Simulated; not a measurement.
**HfTeS under changes of volume**

One of the cells (27.761 Å³/atom); the others are scaled copies at fixed shape and fractional positions:

```
Hf Te S
1.0
     3.81538    0.00000    0.00000
    -1.90769    3.30422    0.00000
     0.00000    0.00000    6.60612
Hf Te S
1 1 1
Direct
  0.33333 0.66667 0.02986
  0.00000 0.00000 0.74743
  0.66667 0.33333 0.22271
```

The cell comes from a database or a generator and needn't be the stable form of this composition.

* Program: an electronic-structure code
* Functional: LDA
* Potentials or basis: built-in PAW
* Cutoff: 420 eV (not typed: the program's choice for these potentials)
* k mesh: 8 × 8 × 4
* Occupations: fermi-dirac, width 0.05 eV
* Spin: no spin polarisation

```tsv
volume (Å³/atom)	energy over the lowest point (meV/atom)	pressure (GPa)	largest force (eV/Å)
26.095	0.00	0.7	0.647
26.650	0.77	-1.0	0.374
27.206	7.14	-2.6	0.199
27.761	?	?	?
28.316	34.32	-5.2	0.472
28.871	54.15	-6.3	0.647
29.426	77.60	-7.3	0.810
```

What does the run at 27.761 Å³/atom give?

Energy over the lowest point 18.49 meV/atom; pressure -3.9 GPa; largest force 0.283 eV/Å.

Worked out: A Birch-Murnaghan fit of order 3 (a polynomial in V^(-2/3)) to the other rows has its minimum at 26.30 Å³/atom with B0 = V·E''(V) = 82 GPa and B' = 4.2 at fixed shape and positions, which overstates the stiffness. It gives 18.49 meV/atom at 27.761 Å³/atom, against the run's 18.49, and -dE/dV = -3.9 GPa, against -3.9.

Energies are extrapolated to zero smearing.

Caveats: the PAW data sets come from PBE, with cores solved anew for the run's functional, which leaves a small shift of forces and pressure.

Run times: 7 timed runs behind this (LDA single point; inputs of 3 atoms) took 3 to 4.2 s of wall time each (median 3.5 s), on 2 threads of AMD EPYC 7R13 (Zen 3). Launch command: `dft run input.yaml --threads 2 --pin off --max-ram 5632MiB --backend cpu --events-out ev --progress --plain --runs-dir out`. The hosts were shared, and the program was a development build.
